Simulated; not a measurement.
# HfPbO3 (Pm-3m): cell relaxations under several functionals in Python

A script is to give cell relaxations under several functionals; the system is HfPbO3 (Pm-3m).

Computed with the Python package of the program. The levels of theory stand in the script.

## 1. The structure

The structure is cubic, space group Pm-3m (No. 221). Conventional cell: a = 4.155 Å, b = 4.155 Å, c = 4.155 Å, α = 90.00°, β = 90.00°, γ = 90.00°. Around Hf (site symmetry m-3m) lie 6 O at 2.08 Å. Around Pb (site symmetry m-3m) lie 12 O at 2.94 Å. O (site symmetry 4/mmm) is surrounded by 2 Hf at 2.08 Å and 4 Pb at 2.94 Å.

No structure file is read: the coordinates are typed or built in the script.

## 2. The code

Input file hfpbo3.py:

```python
import dft
import numpy as np

def edges_and_angles(cell):
    cell = np.asarray(cell)
    a, b, c = np.linalg.norm(cell, axis=1)
    cosines = cell[1] @ cell[2] / (b * c), cell[0] @ cell[2] / (a * c), cell[0] @ cell[1] / (a * b)
    return (a, b, c, *np.degrees(np.arccos(cosines)))

structure = (
    dft.Lattice.cubic(4.155481)
    .space_group(221)
    .atom("Hf", (0.5, 0.5, 0.5))
    .atom("Pb", (0.0, 0.0, 0.0))
    .atom("O", (0.0, 0.5, 0.5))
)

calculation = (
    structure.calculation()
    .basis(260, xc_grid=3)
    .scf(max_iterations=60)
    .occupations("Fixed")
    .eigensolver("auto")
    .kpoints(6, 6, 6)
    .relax(cell=True, max_steps=100, density_extrapolation="none")
)

levels = [("pbesol", "d3bj"), ("r2scan", "none"), ("r2scan", "d4")]
print("level            a       b       c    alpha   beta  gamma  V/atom  steps")
for name, dispersion in levels:
    seen = []
    run = calculation.functional(name, dispersion=dispersion).session().plan()
    done = run.execute(on_event=lambda e: seen.append(e) if e["event"] == "relax_step" else None)
    cell = done.lattice.cell_ang
    label = name if dispersion == "none" else f"{name}+{dispersion}"
    print("{:13s} {:7.4f} {:7.4f} {:7.4f} {:6.2f} {:6.2f} {:6.2f}".format(label, *edges_and_angles(cell)), f"{abs(np.linalg.det(cell)) / len(done.lattice.sites):7.3f} {len(seen):5d}")
```

## 3. The input behind the calls

The engine receives this input (first run):

```yaml
crystal:
  lattice:
    bravais: cubic
    a: 4.155481
  space_group: 221
  atoms:
    - { symbol: Hf, position: [0.5, 0.5, 0.5] }
    - { symbol: Pb, position: [0.0, 0.0, 0.0] }
    - { symbol: O, position: [0.0, 0.5, 0.5] }
basis:
  ecutwfc: 260.0
  xc_grid: 3
kpoints:
  mp_grid:
    grid: [6, 6, 6]
hamiltonian:
  xc: pbesol
  dispersion: d3bj
scf:
  max_iter: 60
  occupations:
    method: fixed
  eigensolver:
    kind: auto
relax:
  max_steps: 100
  density_extrapolation: none
  cell: {}
```

## 4. Running it

The run is started by

```console
$ python hfpbo3.py
```

The log of the run:

```text
level            a       b       c    alpha   beta  gamma  V/atom  steps
DeckWarning: basis.ecutwfc = 260 eV is below the records' recommended 420 eV, and the density's cutoff is lower with it unless basis.ecutrho_ratio is high enough to keep the records' density cutoff: compare with a run at a higher cutoff
pbesol+d3bj    4.0919  4.0919  4.0919  90.00  90.00  90.00  13.702    14
DeckWarning: basis.ecutwfc = 260 eV is below the records' recommended 500 eV, and the density's cutoff is lower with it unless basis.ecutrho_ratio is high enough to keep the records' density cutoff: compare with a run at a higher cutoff
r2scan         4.1266  4.1266  4.1266  90.00  90.00  90.00  14.054    14
r2scan+d4      4.1193  4.1193  4.1193  90.00  90.00  90.00  13.980    16
```

(Warnings from the package without file and line.)

It took 65 s on 1 thread of Intel Xeon Platinum 8488C (Sapphire Rapids), shared host; peak memory 0.49 GiB.

## 5. What changed from run to run

The engine's inputs for the other runs:

Run 2, against run 1:

```diff
@@ -17,2 +17,2 @@
-  xc: pbesol
-  dispersion: d3bj
+  xc: r2scan
+  dispersion: none
```

Run 3, against run 1:

```diff
@@ -17,2 +17,2 @@
-  xc: pbesol
-  dispersion: d3bj
+  xc: r2scan
+  dispersion: d4
```

## 6. The engine's runs

One row for each of the 3 runs:

| run | functional | dispersion | energy (eV/atom) | final volume (Å³/atom) | pressure (GPa) | gap on the mesh (eV) | SCF cycles in all | CPU time (s) |
| --- | --- | --- | --- | --- | --- | --- | --- | --- |
| 1 | pbesol | d3bj | -5807.2957 | 13.70 | -0.02 | 2.33 | 99 | 14 |
| 2 | r2scan | none | -5872.0929 | 14.05 | -0.03 | 2.87 | 91 | 21 |
| 3 | r2scan | d4 | -5872.1820 | 13.98 | -0.01 | 2.88 | 103 | 28 |

Totals hang on method, basis and potentials, so only like runs compare.

## 7. The relaxation of run 1, step by step

Relaxation path:

| step | energy from step 1 (eV/cell) | largest force component (eV/Å) | pressure (GPa) | volume (Å³) |
| --- | --- | --- | --- | --- |
| 1 | 0.0000 | 0.0000 | -8.47 | 71.76 |
| 2 | -1.7444 | 0.0000 | 23.97 | 66.63 |
| 3 | -0.5692 | 0.0000 | 0.01 | 70.34 |
| 4 | -0.0101 | 0.0000 | -4.68 | 70.34 |
| 5 | -0.3157 | 0.0000 | -1.15 | 69.58 |
| 6 | -0.4090 | 0.0000 | 0.00 | 69.34 |
| 7 | -0.1274 | 0.0000 | -2.46 | 69.34 |
| 8 | -0.3288 | 0.0000 | -0.39 | 68.81 |
| 9 | -0.3650 | 0.0000 | 0.00 | 68.72 |
| 10 | -0.0642 | 0.0000 | -0.68 | 68.72 |
| 11 | -0.1298 | 0.0000 | 0.01 | 68.55 |
| 12 | -0.0544 | 0.0000 | -0.16 | 68.55 |
| 13 | -0.0694 | 0.0000 | 0.00 | 68.51 |
| 14 | -0.0414 | 0.0000 | -0.02 | 68.51 |

Step 1 is the start. Steps 4, 7, 10, 12, 14 each repeat the geometry before them on a plane-wave basis chosen anew, so the energy can jump there without any move. Step 2 was tried and not accepted. The walk judges its steps with a correction for the finite basis (Pulay term) that this column leaves out, so accepted steps can climb here and lower ones be refused. The cutoff lies under the recommended one, as the log warns, so the cell and pressures carry a basis error.

|  | before | after | change |
| --- | --- | --- | --- |
| a (Å) | 4.155 | 4.092 | -1.5 % |
| b (Å) | 4.155 | 4.092 | -1.5 % |
| c (Å) | 4.155 | 4.092 | -1.5 % |
| volume (Å³/atom) | 14.35 | 13.70 | -4.5 % |
| shortest distance (Å) | 2.078 | 2.046 | -1.5 % |
| space group (0.01 Å) | Pm-3m | Pm-3m | same |

The run keeps the 48 symmetry operations of the start, so it could not have lowered the symmetry.

## 8. The relaxation of run 3, step by step

Step by step:

```
step  energy from step 1 (eV/cell)  largest force component (eV/Å)  pressure (GPa)  volume (Å³)
   1                        0.0000                          0.0000           -5.24        71.76
   2                       -1.1218                          0.0000           15.36        68.55
   3                       -0.3295                          0.0000           -0.01        70.91
   4                       -0.0078                          0.0000           -2.69        70.91
   5                       -0.1742                          0.0000           -0.64        70.49
   6                       -0.2240                          0.0000            0.00        70.36
   7                        0.0255                          0.0000           -1.15        70.36
   8                       -0.0662                          0.0000           -0.22        70.12
   9                       -0.0853                          0.0000           -0.02        70.07
  10                        0.0218                          0.0000           -0.46        70.07
  11                       -0.0228                          0.0000            0.00        69.95
  12                        0.0126                          0.0000           -0.14        69.95
  13                       -0.0013                          0.0000            0.00        69.92
  14                       -0.0013                          0.0000           -0.08        69.92
  15                       -0.0089                          0.0000            0.00        69.90
  16                        0.0090                          0.0000           -0.01        69.90
```

Step 1 is the start. Steps 4, 7, 10, 12, 14, 16 each repeat the geometry before them on a plane-wave basis chosen anew, so the energy can jump there without any move. Step 2 was tried and not accepted. The walk judges its steps with a correction for the finite basis (Pulay term) that this column leaves out, so accepted steps can climb here and lower ones be refused. The cutoff lies under the recommended one, as the log warns, so the cell and pressures carry a basis error.

|  | before | after | change |
| --- | --- | --- | --- |
| a (Å) | 4.155 | 4.119 | -0.9 % |
| b (Å) | 4.155 | 4.119 | -0.9 % |
| c (Å) | 4.155 | 4.119 | -0.9 % |
| volume (Å³/atom) | 14.35 | 13.98 | -2.6 % |
| shortest distance (Å) | 2.078 | 2.060 | -0.9 % |
| space group (0.01 Å) | Pm-3m | Pm-3m | same |

The run keeps the 48 symmetry operations of the start, so it could not have lowered the symmetry.

## 9. Outcome

| quantity | value |
| --- | --- |
| runs compared | 3 |
| HfPbO3 (run 1): relaxed volume, space group | 13.70 Å³/atom, Pm-3m |
| HfPbO3 (run 2): relaxed volume, space group | 14.05 Å³/atom, Pm-3m |
| HfPbO3 (run 3): relaxed volume, space group | 13.98 Å³/atom, Pm-3m |

**Reading.** Runs 1, 2, 3: each has a cutoff under the recommended one, so what rests on them isn't a property of the system. From smallest to largest: PBEsol+D3BJ (13.70 Å³ an atom, -4.5 % against the start), r2SCAN+D4 (13.98 Å³ an atom, -2.6 % against the start) and r2SCAN (14.05 Å³ an atom, -2.1 % against the start). The spread is 2.6 % in volume. Notes:
- The cutoff lies under the one recommended for these potentials.
- No spin polarisation was allowed.
- Forces vanish by symmetry, so the ions can't move, and the end may be a saddle.
- Spin-orbit coupling, which matters for elements this heavy, is left out.
- This cell is a computed structure, which may not be the phase found in nature.
